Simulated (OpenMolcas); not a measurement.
# Cm⁵⁺ among point charges: CASSCF levels and susceptibility

How does a field of 6 point charges split the states of Cm⁵⁺, and what χT follows?

Method: state-averaged CASSCF, spin-orbit coupling by RASSI with atomic mean-field integrals. Code: OpenMolcas 26.06.

**1. The atom as given**

- Species: Cm⁵⁺ (curium, Z = 96, 91 electrons)
- Basis: ANO-RCC-VDZP [8s7p5d3f1g], 84 functions
- Scalar Hamiltonian: DKH2, point nucleus
- Inactive shells: 1s 2s 2p 3s 3p 3d 4s 4p 4d 4f 5s 5p 5d 6s 6p
- Active space: 5 electrons in 7 orbitals (5f)
- Some configurations of this space: 5f⁵
- Orbitals: optimised for the highest spin of each parity, averaged over all roots

The outer shells:

5f5
```
5f [↑ ][↑ ][↑ ][↑ ][↑ ][  ][  ]
```

The ion sits among 6 point charges of -0.25 e arranged as a tetragonal octahedron (D4h), 2.25 Å from the ion, with the axial distance 1.958 Å.

The work runs as a chain of OpenMolcas steps in one folder; each step below is one input file. Labels, J, g values, rates, χT and fits are worked out afterwards by a script from the matrices that RASSI stores. The input lists half of the charges; inversion (Group=XYZ) makes the rest.

**2. GATEWAY and SEWARD: basis and integrals**

a.inp

```
&GATEWAY
Coord
1

Cm 0.0 0.0 0.0
Basis=ANO-RCC-VDZP
Group=XYZ
NoMove
AngMom=0.0 0.0 0.0
AMFI
XField
3 Angstrom 0
2.250000 0.000000 0.000000 -0.250000
0.000000 2.250000 0.000000 -0.250000
0.000000 0.000000 1.957500 -0.250000
&SEWARD
```

Launch:

```console
> OMP_NUM_THREADS=1 MOLCAS_MEM=2252 MOLCAS_PROJECT=a pymolcas a.inp > a.log
```

Output:

```text
Basis set label: CM.ANO-RCC...8S7P5D3F1G.

      Electronic valence basis set:
      ------------------
      Associated Effective Charge  96.000000 au
      Associated Actual Charge     96.000000 au
      Nuclear Model: Point charge

      Shell  nPrim  nBasis  Cartesian Spherical Contaminant
         s      26       8        X
         p      23       7        X
         d      17       5                 X
         f      13       3                 X
         g       5       1                 X
                  Relativistic Douglas-Kroll-Hess integrals:
                    - DKH order of Hamiltonian: 2
                    - DKH order of Properties : 0
                  Atomic mean-field integrals
```

**3. CASSCF: sextets of odd parity, 21 roots**

a.inp

```
&RASSCF
FileOrb=start.orb
Symmetry=2
Spin=6
nActEl=5 0 0
Inactive=21 22
Ras2=0 7
CIRoot=21 21 1
SDav=21
CIMx=300
Iter=120 100
PrWF=0.3
OrbListing=Nothing
MaxOrb=0
>>> COPY $Project.JobIph JOB001
```

start.orb holds the contracted functions of the basis, ordered by shell, or the orbitals of the step before.

Output, cut to the lines that bear on the results:

```text
[...]
      Number of active orbitals                  7
[...]
      Spin quantum number                      2.5
[...]
      Active orbitals                            0   7
[...]
      Number of CSFs                            21
      Number of root(s) required                21
[...]
      Convergence after  8 iterations
[...]
      Natural orbitals and occupation numbers for root  1
      sym 2:   0.842955   1.000000   0.842955   0.314091   0.314091   0.842955   0.842955
      Natural orbitals and occupation numbers for root  2
      sym 2:   0.638723   0.980745   0.380532   0.380532   1.000000   0.638723   0.980745
      Natural orbitals and occupation numbers for root  3
      sym 2:   0.638723   0.380532   1.000000   0.980745   0.380532   0.980745   0.638723
::    RASSCF root number  1 Total energy: -31188.40520444
::    RASSCF root number  2 Total energy: -31188.40511139
::    RASSCF root number  3 Total energy: -31188.40511139
[...]
::    RASSCF root number 18 Total energy: -31188.37876848
::    RASSCF root number 19 Total energy: -31188.28768231
::    RASSCF root number 20 Total energy: -31188.28768231
::    RASSCF root number 21 Total energy: -31188.28589206
```

**4. Reference wave functions, quartets of odd parity, 162 roots**

a.inp

```
&RASSCF
FileOrb=start.orb
Symmetry=2
Spin=4
nActEl=5 0 0
Inactive=21 22
Ras2=0 7
CIRoot=162 162 1
SDav=224
CIMx=300
Iter=120 100
PrWF=0.3
OrbListing=Nothing
MaxOrb=0
CIOnly
>>> COPY $Project.JobIph JOB002
```

Output, cut to the lines that bear on the results:

```text
[...]
      Number of active orbitals                  7
[...]
      Spin quantum number                      1.5
[...]
      Active orbitals                            0   7
[...]
      Number of CSFs                           224
      Number of root(s) required               162
[...]
      Natural orbitals and occupation numbers for root  1
      sym 2:   0.593376   0.481380   0.838583   0.881862   0.710082   0.710979   0.783738
      Natural orbitals and occupation numbers for root  2
      sym 2:   0.710082   0.881862   0.838583   0.481380   0.783738   0.710979   0.593376
      Natural orbitals and occupation numbers for root  3
      sym 2:   0.599867   0.971160   0.748379   0.597483   0.748379   0.734865   0.599867
::    RASSCF root number  1 Total energy: -31188.31511782
::    RASSCF root number  2 Total energy: -31188.31511782
::    RASSCF root number  3 Total energy: -31188.31509692
[...]
::    RASSCF root number 27 Total energy: -31188.31361901
::    RASSCF root number 28 Total energy: -31188.31354931
::    RASSCF root number 29 Total energy: -31188.31348592
::    RASSCF root number 30 Total energy: -31188.31347727
```

CIOnly: the orbitals of an earlier block are kept, and only the CI is solved.

**5. Reference wave functions, doublets of odd parity, 162 roots**

a.inp

```
&RASSCF
FileOrb=start.orb
Symmetry=2
Spin=2
nActEl=5 0 0
Inactive=21 22
Ras2=0 7
CIRoot=162 162 1
SDav=490
CIMx=300
Iter=120 100
PrWF=0.3
OrbListing=Nothing
MaxOrb=0
CIOnly
>>> COPY $Project.JobIph JOB003
```

Launch:

```console
> OMP_NUM_THREADS=1 MOLCAS_MEM=2252 MOLCAS_PROJECT=a pymolcas a.inp > a.log
```

Output, cut to the lines that bear on the results:

```text
[...]
      Number of active orbitals                  7
[...]
      Spin quantum number                      0.5
[...]
      Active orbitals                            0   7
[...]
      Number of CSFs                           490
      Number of root(s) required               162
[...]
      Natural orbitals and occupation numbers for root  1
      sym 2:   0.773424   0.904953   0.780757   0.451637   0.780757   0.654236   0.654236
      Natural orbitals and occupation numbers for root  2
      sym 2:   0.652375   0.880722   0.781574   0.446939   0.781574   0.804443   0.652375
      Natural orbitals and occupation numbers for root  3
      sym 2:   0.838760   0.709155   0.529455   0.969569   0.626117   0.587784   0.739160
::    RASSCF root number  1 Total energy: -31188.26973148
::    RASSCF root number  2 Total energy: -31188.26972620
::    RASSCF root number  3 Total energy: -31188.26962290
[...]
::    RASSCF root number 27 Total energy: -31188.26279676
::    RASSCF root number 28 Total energy: -31188.26276999
::    RASSCF root number 29 Total energy: -31188.26276999
::    RASSCF root number 30 Total energy: -31188.26274323
```

CIOnly: the orbitals of an earlier block are kept, and only the CI is solved.

**6. State interaction with spin-orbit coupling**

a.inp

```
&RASSI
NrOfJobIphs=3 21 108 41
1 2 3 4 5 6 7 8 9 10 11 12 13 14 15 16 17 18 19 20 21
1 2 3 4 5 6 7 8 9 10 11 12 13 14 15 16 17 18 19 20 21 22 23 24 25 26 27
28 29 30 31 32 33 34 35 36 37 38 39 40 41 42 43 44 45 46 47 48 49 50 51
52 53 54 55 56 57 58 59 60 61 62 63 64 65 66 67 68 69 70 71 72 73 74 75
76 77 78 79 80 81 82 83 84 85 86 87 88 89 90 91 92 93 94 95 96 97 98 99
100 101 102 103 104 105 106 107 108
1 2 3 4 5 6 7 8 9 10 11 12 13 14 15 16 17 18 19 20 21 22 23 24 25 26 27
28 29 30 31 32 33 34 35 36 37 38 39 40 41
IphNames
JOB001
JOB002
JOB003
EJob
SpinOrbit
DIPRint=1.0
SOCoupling=1000.0
Subsets=2
Property=9
'ANGMOM' 1 'ANGMOM' 2 'ANGMOM' 3 'MLTPL  1' 1 'MLTPL  1' 2 'MLTPL  1' 3
'AMFI' 1 'AMFI' 2 'AMFI' 3
SOProperty=3
'ANGMOM' 1 'ANGMOM' 2 'ANGMOM' 3
```

Output:

```text
SPIN-FREE ENERGIES:
  (Shifted by EMIN (a.u.) =     -31188.4052044398)

 SF State       Relative EMIN(au)   Rel lowest level(eV)    D:o, cm**(-1)      L_eff

     1             0.0000000000        0.0000000000              0.0000         5.0
     2             0.0000930485        0.0025319790             20.4218         5.0
     3             0.0000930485        0.0025319790             20.4218         5.0
     4             0.0003160386        0.0085998477             69.3624         5.0
     5             0.0003226644        0.0087801452             70.8166         5.0
     6             0.0004392564        0.0119527763             96.4056         5.0
     7             0.0004392564        0.0119527763             96.4056         5.0
     8             0.0008803118        0.0239545054            193.2061         5.0
     9             0.0009746492        0.0265215553            213.9108         5.0
    10             0.0020827918        0.0566756528            457.1200         5.0
    11             0.0020827918        0.0566756528            457.1200         5.0
    12             0.0253993429        0.6911513302           5574.5114         3.0
    13             0.0253993429        0.6911513302           5574.5114         3.0
    14             0.0258042091        0.7021683006           5663.3693         3.0
    15             0.0258284898        0.7028290128           5668.6983         3.0
    16             0.0261788492        0.7123627765           5745.5933         3.0
    17             0.0261788492        0.7123627765           5745.5933         3.0
    18             0.0264359627        0.7193591910           5802.0232         3.0
    22             0.0900866184        2.4513817702          19771.7274         6.0
    23             0.0900866184        2.4513817702          19771.7274         6.0
    24             0.0901075233        2.4519506207          19776.3155         6.1
    25             0.0901416013        2.4528779308          19783.7947         6.0
    26             0.0901802738        2.4539302629          19792.2824         6.1
    27             0.0904358401        2.4608845760          19848.3727         6.0
    28             0.0904358401        2.4608845760          19848.3727         6.0
    29             0.0905097777        2.4628965195          19864.6001         5.9
    30             0.0905472457        2.4639160757          19872.8234         9.0
    31             0.0905472457        2.4639160757          19872.8234         9.0
    32             0.0906442358        2.4665553109          19894.1102         8.8
    33             0.0906500426        2.4667133213          19895.3847         9.0
    34             0.0906855461        2.4676794209          19903.1768         6.0
    35             0.0906855461        2.4676794209          19903.1768         6.0
    36             0.0907210241        2.4686448283          19910.9633         6.2
    37             0.0907238635        2.4687220927          19911.5865         9.0
    38             0.0907301683        2.4688936544          19912.9702         9.0
    39             0.0910298328        2.4770479398          19978.7390         8.9
    40             0.0910298328        2.4770479398          19978.7390         8.9
    41             0.0912052120        2.4818202526          20017.2303         8.9
    42             0.0912052120        2.4818202526          20017.2303         8.9
    43             0.0912893998        2.4841111184          20035.7074         8.9
Eigenvalues of complex Hamiltonian:
   -----------------------------------
  (Shifted by EMIN (a.u.) =     -31188.4052044398)

 SO State       Relative EMIN(au)   Rel lowest level(eV)    D:o, cm**(-1)     J-value

     1            -0.0783911712        0.0000000000              0.0000         2.5
     2            -0.0783911712        0.0000000000              0.0000         2.5
     3            -0.0781119233        0.0075987210             61.2878         2.1
     4            -0.0781119233        0.0075987210             61.2878         2.1
     5            -0.0771755777        0.0330779844            266.7919         1.2
     6            -0.0771755777        0.0330779844            266.7919         1.2
     7            -0.0588381268        0.5320654414           4291.3972         3.5
     8            -0.0588381268        0.5320654414           4291.3972         3.5
     9            -0.0584614447        0.5423154835           4374.0694         3.2
    10            -0.0584614447        0.5423154835           4374.0694         3.2
    11            -0.0580752353        0.5528247780           4458.8325         2.6
    12            -0.0580752353        0.5528247780           4458.8325         2.6
    13            -0.0577745271        0.5610074660           4524.8304         1.4
    14            -0.0577745271        0.5610074660           4524.8304         1.4
    15            -0.0371665056        1.1217802977           9047.7683         4.5
    16            -0.0371665056        1.1217802977           9047.7683         4.5
    17            -0.0369462759        1.1277730525           9096.1031         4.3
    18            -0.0369462759        1.1277730525           9096.1031         4.3
    19            -0.0366313345        1.1363430461           9165.2248         3.8
    20            -0.0366313345        1.1363430461           9165.2248         3.8
    21            -0.0363562020        1.1438297815           9225.6094         3.1
    22            -0.0363562020        1.1438297815           9225.6094         3.1
    23            -0.0361518418        1.1493907055           9270.4612         1.7
    24            -0.0361518418        1.1493907055           9270.4612         1.7
    25            -0.0286073278        1.3546873908          10926.2907         1.4
    26            -0.0286073278        1.3546873908          10926.2907         1.4
    27            -0.0283395150        1.3619749469          10985.0688         0.8
    28            -0.0283395150        1.3619749469          10985.0688         0.8
    29            -0.0264340331        1.4138257525          11403.2737         0.4
    30            -0.0264340331        1.4138257525          11403.2737         0.4
    31            -0.0228307192        1.5118769179          12194.1097         2.5
    32            -0.0228307192        1.5118769179          12194.1097         2.5
    33            -0.0228029891        1.5126314925          12200.1958         2.1
    34            -0.0228029891        1.5126314925          12200.1958         2.1
    35            -0.0226428339        1.5169895369          12235.3458         1.2
    36            -0.0226428339        1.5169895369          12235.3458         1.2
    37            -0.0180143400        1.6429372731          13251.1828         5.5
    38            -0.0180143400        1.6429372731          13251.1828         5.5
    39            -0.0178964452        1.6461453548          13277.0577         5.3
    40            -0.0178964452        1.6461453548          13277.0577         5.3
    41            -0.0177187532        1.6509805990          13316.0566         4.9
Weights of the five most important spin-orbit-free states for each spin-orbit state.

 SO State  Total energy (au)           Spin-free states, spin, and weights
 -------------------------------------------------------------------------------------------------------
    1        -0.078391       5 2.5  0.1443    6 2.5  0.1144    7 2.5  0.1144    1 2.5  0.1092    4 2.5  0.1069
    2        -0.078391       5 2.5  0.1443    6 2.5  0.1144    7 2.5  0.1144    1 2.5  0.1092    4 2.5  0.1069
    3        -0.078112       8 2.5  0.1040    3 2.5  0.1022    2 2.5  0.1022    1 2.5  0.0974    9 2.5  0.0909
    4        -0.078112       8 2.5  0.1040    3 2.5  0.1022    2 2.5  0.1022    1 2.5  0.0974    9 2.5  0.0909
    5        -0.077176      11 2.5  0.2005   10 2.5  0.2005    8 2.5  0.1118    9 2.5  0.0968   69 1.5  0.0554
    6        -0.077176      11 2.5  0.2005   10 2.5  0.2005    8 2.5  0.1118    9 2.5  0.0968   69 1.5  0.0554
    7        -0.058838       4 2.5  0.1547    1 2.5  0.1490    2 2.5  0.1181    3 2.5  0.1181    6 2.5  0.1126
    8        -0.058838       4 2.5  0.1547    1 2.5  0.1490    2 2.5  0.1181    3 2.5  0.1181    6 2.5  0.1126
    9        -0.058461       5 2.5  0.1858    9 2.5  0.1595    8 2.5  0.1511    7 2.5  0.0844    6 2.5  0.0844
   10        -0.058461       5 2.5  0.1858    9 2.5  0.1595    8 2.5  0.1511    7 2.5  0.0844    6 2.5  0.0844
   11        -0.058075      11 2.5  0.1310   10 2.5  0.1310    4 2.5  0.1178    1 2.5  0.0991    7 2.5  0.0795
   12        -0.058075      11 2.5  0.1310   10 2.5  0.1310    4 2.5  0.1178    1 2.5  0.0991    7 2.5  0.0795
```

These steps took 64 s in all on 1 thread of Arm Neoverse V2, shared host.

Spin-free states, with their symmetry labels:

| state | degeneracy | E (cm-1) | free-ion L (%) |
| --- | --- | --- | --- |
| 6B1 | 1 | 0 | H (100) |
| 6E | 2 | 20 | H (100) |
| 6B2 | 1 | 69 | H (100) |
| 6A2 | 1 | 71 | H (100) |
| 6E | 2 | 96 | H (100) |
| 6A1 | 1 | 193 | H (100) |
| 6A2 | 1 | 214 | H (100) |
| 6E | 2 | 457 | H (100) |
| 6E | 2 | 5575 | F (100) |
| 6B1 | 1 | 5663 | F (100) |
| 6B2 | 1 | 5669 | F (100) |
| 6E | 2 | 5746 | F (100) |
| 6A2 | 1 | 5802 | F (100) |
| 4E | 2 | 19772 | I (96) |
| 4A1 | 1 | 19776 | I (97) |
| 4B2 | 1 | 19784 | I (96) |
| 4A2 | 1 | 19792 | I (96) |
| 4E | 2 | 19848 | I (95) |
| 4B1 | 1 | 19865 | I (91) |
| 4E | 2 | 19873 | M (99) |
| 4A1 | 1 | 19894 | M (93) |
| 4A2 | 1 | 19895 | M (99) |
| 4E | 2 | 19903 | I (97) |
| 4A1 | 1 | 19911 | I (94) |

With spin-orbit coupling:

```csv
E (cm-1),Degeneracy,Label,2S+1,J,abs mJ (%),g
0.0,2,E1/2,6,2.50,1/2 (100),0.33 1.06 1.06
61.3,2,E3/2,6,2.50,3/2 (100),0.05 0.05 1.09
266.8,2,E3/2,6,2.50,5/2 (100),0.06 0.06 1.88
4291,2,E1/2,6,3.50,1/2 (100),0.85 3.42 3.42
4374,2,E3/2,6,3.50,3/2 (99),0.60 0.60 2.48
4459,2,E3/2,6,3.50,5/2 (99),0.57 0.57 4.17
4525,2,E1/2,6,3.50,7/2 (100),0.01 0.01 6.08
9048,2,E1/2,6,4.49,1/2 (100),1.06 5.36 5.36
9096,2,E3/2,6,4.50,3/2 (99),1.18 1.18 3.09
9165,2,E3/2,6,4.50,5/2 (99),1.15 1.15 5.23
9226,2,E1/2,6,4.50,7/2 (100),0.04 0.04 7.49
9270,2,E1/2,6,4.50,9/2 (100),0.05 0.05 9.78
10926,2,E1/2,6,1.51,1/2 (100),0.44 1.67 1.67
10985,2,E3/2,6,1.52,3/2 (100),0.08 0.08 2.75
11403,2,E1/2,6,0.56,1/2 (100),0.05 0.83 0.83
12194,2,E1/2,6,2.50,1/2 (100),1.15 3.69 3.69
12200,2,E3/2,6,2.52,3/2 (99),0.58 0.58 3.79
12235,2,E3/2,6,2.51,5/2 (99),0.50 0.50 6.05
13251,2,E1/2,6,5.49,1/2 (100),1.18 7.09 7.09
13277,2,E3/2,6,5.49,3/2 (100),0.26 0.26 3.54
13316,2,E3/2,6,5.49,5/2 (100),0.28 0.28 5.91
13362,2,E1/2,6,5.50,7/2 (100),0.04 0.04 8.28
13417,2,E1/2,6,5.50,9/2 (100),0.04 0.04 10.68
13485,2,E3/2,6,5.50,11/2 (100),0.00 0.00 13.16
```

The table of states holds 24 of 120 computed; the rest, higher up, is left out. Principal g values are given for doublets only; a zero marks a field direction without first-order Zeeman splitting.

Powder χT (cm³ K/mol): 0.08 at 2 K, 0.08 at 5 K, 0.09 at 10 K, 0.10 at 20 K, 0.13 at 50 K, 0.14 at 100 K, 0.15 at 150 K, 0.16 at 200 K, 0.17 at 250 K, 0.18 at 300 K.

Stevens parameters of the J = 5/2 multiplet, 267 cm⁻¹ wide (cm⁻¹): B20 = 1.512e+01, B40 = 9.636e-02, B44 = 3.760e-01.

**7. What came out**

| quantity | value |
| --- | --- |
| method | CASSCF |
| spin-free ground state | 6B1, 1-fold in its orbital part |
| first state of the same spin within the active space | 6E at 20.4 cm⁻¹ |
| lowest level | 2-fold E1/2, g = 0.33, 1.06, 1.06 |
| next level | 61.3 cm⁻¹ |
| χT at 300 K | 0.18 cm³ K/mol |
| effective moment at 300 K | 1.20 μB |

In words: The spin-free ground state (6B1) comes to 100 % from free-ion H terms and keeps the highest spin of the shell. The quartets, doublets rest on orbitals optimised for another spin in at least one step, which raises them against the optimised states. Not all states of the active space went into the spin-orbit step. High states of lower spin are left out of the spin-orbit mixing, so the order of close 5f levels may be wrong. This is an electrostatic model: the charges have no orbitals.
